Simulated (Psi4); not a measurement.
**CuF (fluorocopper) at B3LYP/6-31G(d) (Cartesian functions)**

What is the energy change on altering one bond length of CuF (fluorocopper) at B3LYP/6-31G* (Cartesian functions)? 

The results are computed with Psi4 1.11.

1 further run of the same task is left out (set aside as unsound or not needed).

**Experimental background.**

From NIST CCCBDB, for the gas: dipole moment 5.77 D.

The results are compared with them further down.

**1. The system as given**

The species is CuF (2 atoms), meant as a singlet with charge 0. As SMILES, `[F][Cu]`. The coordinates come from a PBE0-D4/def2-TZVP relaxation.

Bond lengths: F1–Cu2 1.765 Å.

**2. Energy and forces at B3LYP/6-31G(d) (Cartesian functions)**

The input, calc.inp:

```
memory 2.2 GB

molecule {
  F      0.751010    -0.268940     0.377080
  Cu    -0.751010     0.268940    -0.377080
  symmetry c1
  no_reorient
  no_com
}

set {
  basis 6-31G*
  puream false
  e_convergence 1e-09
  d_convergence 1e-08
  scf_type pk
  dft_radial_points 99
  dft_spherical_points 590
}

energy_value, wavefunction = gradient('b3lyp', return_wfn=True)
oeprop(wavefunction, 'DIPOLE', 'LOWDIN_CHARGES', 'MULLIKEN_CHARGES', title='B3LYP')
```

On the command line:

```bash
psi4 -i calc.inp -o calc.out -n 1
```

calc.out:

```text
[...]
  Running in c1 symmetry.
[...]
  Nuclear repulsion =   78.265944935116735
[...]
  Multiplicity = 1
[...]
  Nalpha       = 19
  Nbeta        = 19
[...]
    Number of basis functions: 54
[...]
   @RKS iter   1: -1737.46671823776887    3.88382e-02   6.50937e-02 ADIIS/DIIS
[...]
   @RKS iter  14: -1740.06299917588922    0.00000e+00   4.44844e-09 DIIS
[...]
    Orbital Energies [Eh]
    ---------------------
    Doubly Occupied:
       1A   -322.997130     2A    -38.816768     3A    -34.032826
       4A    -34.021201     5A    -34.021201     6A    -24.603392
       7A     -4.284335     8A     -2.795712     9A     -2.769026
      10A     -2.769026    11A     -1.049854    12A     -0.369614
      13A     -0.329882    14A     -0.329882    15A     -0.241942
      16A     -0.241942    17A     -0.236965    18A     -0.236965
      19A     -0.224648
[...]
  @RKS Final Energy: -1740.06299917588922
   => Energetics <=
    Nuclear Repulsion Energy =             78.2659449351167353
    One-Electron Energy =               -2583.7140023579040644
    Two-Electron Energy =                 828.0247051600830446
    DFT Exchange-Correlation Energy =     -62.6396469131851674
    Empirical Dispersion Energy =           0.0000000000000000
    VV10 Nonlocal Energy =                  0.0000000000000000
    Total Energy =                      -1740.0629991758892174
[...]
  -Total Gradient:
     Atom            X                  Y                   Z
    ------   -----------------  -----------------  -----------------
       1        0.041064860959    -0.014705508189     0.020618550712
       2       -0.041067303351     0.014706382837    -0.020619777037
[...]
 Multipole Moments:
 ------------------------------------------------------------------------------------
     Multipole            Electronic (a.u.)      Nuclear  (a.u.)        Total (a.u.)
 ------------------------------------------------------------------------------------
 L = 1.  Multiply by 2.5417464519 to convert [e a0] to [Debye]
 Dipole X            :         26.9899461          -28.3840643           -1.3941183
 Dipole Y            :         -9.6652190           10.1644589            0.4992399
 Dipole Z            :         13.5515757          -14.2515585           -0.6999829
 Magnitude           :                                                    1.6379201
[...]
  Mulliken Charges: (a.u.)
   Center  Symbol    Alpha    Beta     Spin     Total
       1     F     4.72713  4.72713  0.00000 -0.45426
       2    CU    14.27287 14.27287  0.00000  0.45426
   Total alpha = 19.00000, Total beta = 19.00000, Total charge = -0.00000
  Lowdin Charges: (a.u.)
   Center  Symbol    Alpha    Beta     Spin     Total
       1     F     4.68170  4.68170  0.00000 -0.36341
       2    CU    14.31830 14.31830  0.00000  0.36341
  Total alpha = 19.00000, Total beta = 19.00000, Total charge = -0.00000
[...]
```

It took 14 s on 1 thread of Intel Xeon at 2.50GHz (Skylake/Cascade Lake), shared host; peak memory 0.38 GiB.

**3. The distorted shape, same level**

The input, calc.py:

```python
import psi4

psi4.set_memory('2200 MB')
psi4.set_num_threads(1)
psi4.set_output_file('cuf.out', False)

molecule = psi4.geometry("""
0 1
F      1.501988    -0.537869     0.754144
Cu    -0.751010     0.268940    -0.377080
units angstrom
symmetry c1
""")

psi4.set_options({
    'basis': '6-31G*',
    'puream': False,
    'e_convergence': 1e-09,
    'd_convergence': 1e-08,
    'scf_type': 'pk',
    'dft_radial_points': 99,
    'dft_spherical_points': 590,
})

result = psi4.gradient("B3LYP")
print('gradient / Eh bohr^-1')
print(result.np.round(6))
```

On the command line:

```bash
python calc.py
```

cuf.out:

```text
[...]
  Running in c1 symmetry.
[...]
  Nuclear repulsion =   52.178034387859107
[...]
  Multiplicity = 1
[...]
  Nalpha       = 19
  Nbeta        = 19
[...]
    Number of basis functions: 54
[...]
   @RKS iter   1: -1736.10895388190784    1.05759e+00   6.86398e-02 ADIIS/DIIS
[...]
   @RKS iter  20: -1739.93186235654161   -1.02773e-10   7.09707e-09 DIIS
[...]
    Orbital Energies [Eh]
    ---------------------
    Doubly Occupied:
       1A   -322.976951     2A    -38.788526     3A    -34.001348
       4A    -33.996023     5A    -33.996023     6A    -24.536859
       7A     -4.265027     8A     -2.772233     9A     -2.755340
      10A     -2.755340    11A     -0.961636    12A     -0.254268
      13A     -0.243628    14A     -0.243628    15A     -0.235644
      16A     -0.235644    17A     -0.229966    18A     -0.229966
      19A     -0.228089
[...]
  @RKS Final Energy: -1739.93186235654161
   => Energetics <=
    Nuclear Repulsion Energy =             52.1780343878591069
    One-Electron Energy =               -2532.5866262287290738
    Two-Electron Energy =                 803.1462399225969193
    DFT Exchange-Correlation Energy =     -62.6695104382685670
    Empirical Dispersion Energy =           0.0000000000000000
    VV10 Nonlocal Energy =                  0.0000000000000000
    Total Energy =                      -1739.9318623565416146
[...]
 Multipole Moments:
 ------------------------------------------------------------------------------------
     Multipole            Electronic (a.u.)      Nuclear  (a.u.)        Total (a.u.)
 ------------------------------------------------------------------------------------
 L = 1.  Multiply by 2.5417464519 to convert [e a0] to [Debye]
 Dipole X            :          0.0000000           -0.0000000            0.0000000
 Dipole Y            :         -0.0000000            0.0000000           -0.0000000
 Dipole Z            :         -3.5764212            0.9410199           -2.6354013
 Magnitude           :                                                    2.6354013
[...]
  -Total Gradient:
     Atom            X                  Y                   Z
    ------   -----------------  -----------------  -----------------
       1        0.000000000065    -0.000000000045     0.062551230383
       2       -0.000000000064     0.000000000045    -0.062563592168
[...]
```

Standard output:

```text
gradient / Eh bohr^-1
[[ 0.       -0.        0.062551]
 [-0.        0.       -0.062564]]
```

Wall time 16 s (1 thread of Intel Xeon at 2.50GHz (Skylake/Cascade Lake), shared host); peak memory 0.38 GiB.

**4. What came out**

Level: B3LYP/6-31G* (Cartesian functions).

```
                                                          quantity           value
                                         first shape: total energy  -1740.06300 Eh
                                        first shape: dipole moment          4.16 D
                                          first shape: HOMO energy        -6.11 eV
                                          first shape: LUMO energy        -3.05 eV
                                        first shape: HOMO–LUMO gap         3.06 eV
                             first shape: largest force on an atom      2.481 eV/Å
                                     distorted shape: total energy  -1739.93186 Eh
                                    distorted shape: dipole moment          6.70 D
                                      distorted shape: HOMO energy        -6.21 eV
                                      distorted shape: LUMO energy        -4.08 eV
                                    distorted shape: HOMO–LUMO gap         2.13 eV
                         distorted shape: largest force on an atom      3.217 eV/Å
energy change with the F1–Cu2 bond stretched from 1.765 to 2.647 Å        3.568 eV
```

In words: With the F1–Cu2 bond stretched from 1.765 to 2.647 Å the energy rises by 3.57 eV (82 kcal/mol). The first shape isn't relaxed at this level, so the change isn't measured from a minimum. A restricted reference can't describe the breaking bond well at this length. The largest force (first shape) is 2.48 eV/Å: the shape isn't a stationary point for this species at this level. Experiment gives 5.77 D for the dipole moment (NIST CCCBDB), so the computed value is 1.61 D (28 %) too low.
